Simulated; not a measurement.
Lu2C: equation of state with PBE

Lu2C:

```
Lu C
1.0
     1.74725    1.00878    5.83768
    -1.74725    1.00878    5.83768
     0.00000   -2.01755    5.83768
Lu C
2 1
Direct
  0.75917 0.75917 0.75917
  0.24083 0.24083 0.24083
  0.50000 0.50000 0.50000
```

The cell comes from a database or a generator and needn't be the stable form of this composition.

* Program: an electronic-structure code
* Task: equation of state
* Functional: PBE
* Potentials or basis: built-in PAW
* Cutoff: 420 eV
* Density cutoff: 1680 eV
* k mesh: 9 × 9 × 9
* Occupations: fermi-dirac, width 0.05 eV
* Spin: no spin polarisation

```yaml
Equilibrium_volume: 20.81 Å³/atom
Bulk_modulus_at_fixed_shape_and_positions: 92 GPa
Pressure_derivative_of_the_bulk_modulus: 3.4
```

Energy against volume, from the lowest point:
```csv
volume (Å³/atom),energy (meV/atom)
19.344,32.69
19.756,16.21
20.167,5.58
20.579,0.32
20.990,0.00
21.402,4.20
21.814,12.52
```

All runs of the series together: 66 s on 2 threads of Intel(R) Xeon(R) Processor @ 2.70GHz (shared host).

Caveat: the cell was scaled at fixed shape and fractional positions, which overstates the stiffness of a crystal with free parameters, most of all of layers and chains. Spin-orbit coupling is left out, which matters for the levels of Lu.
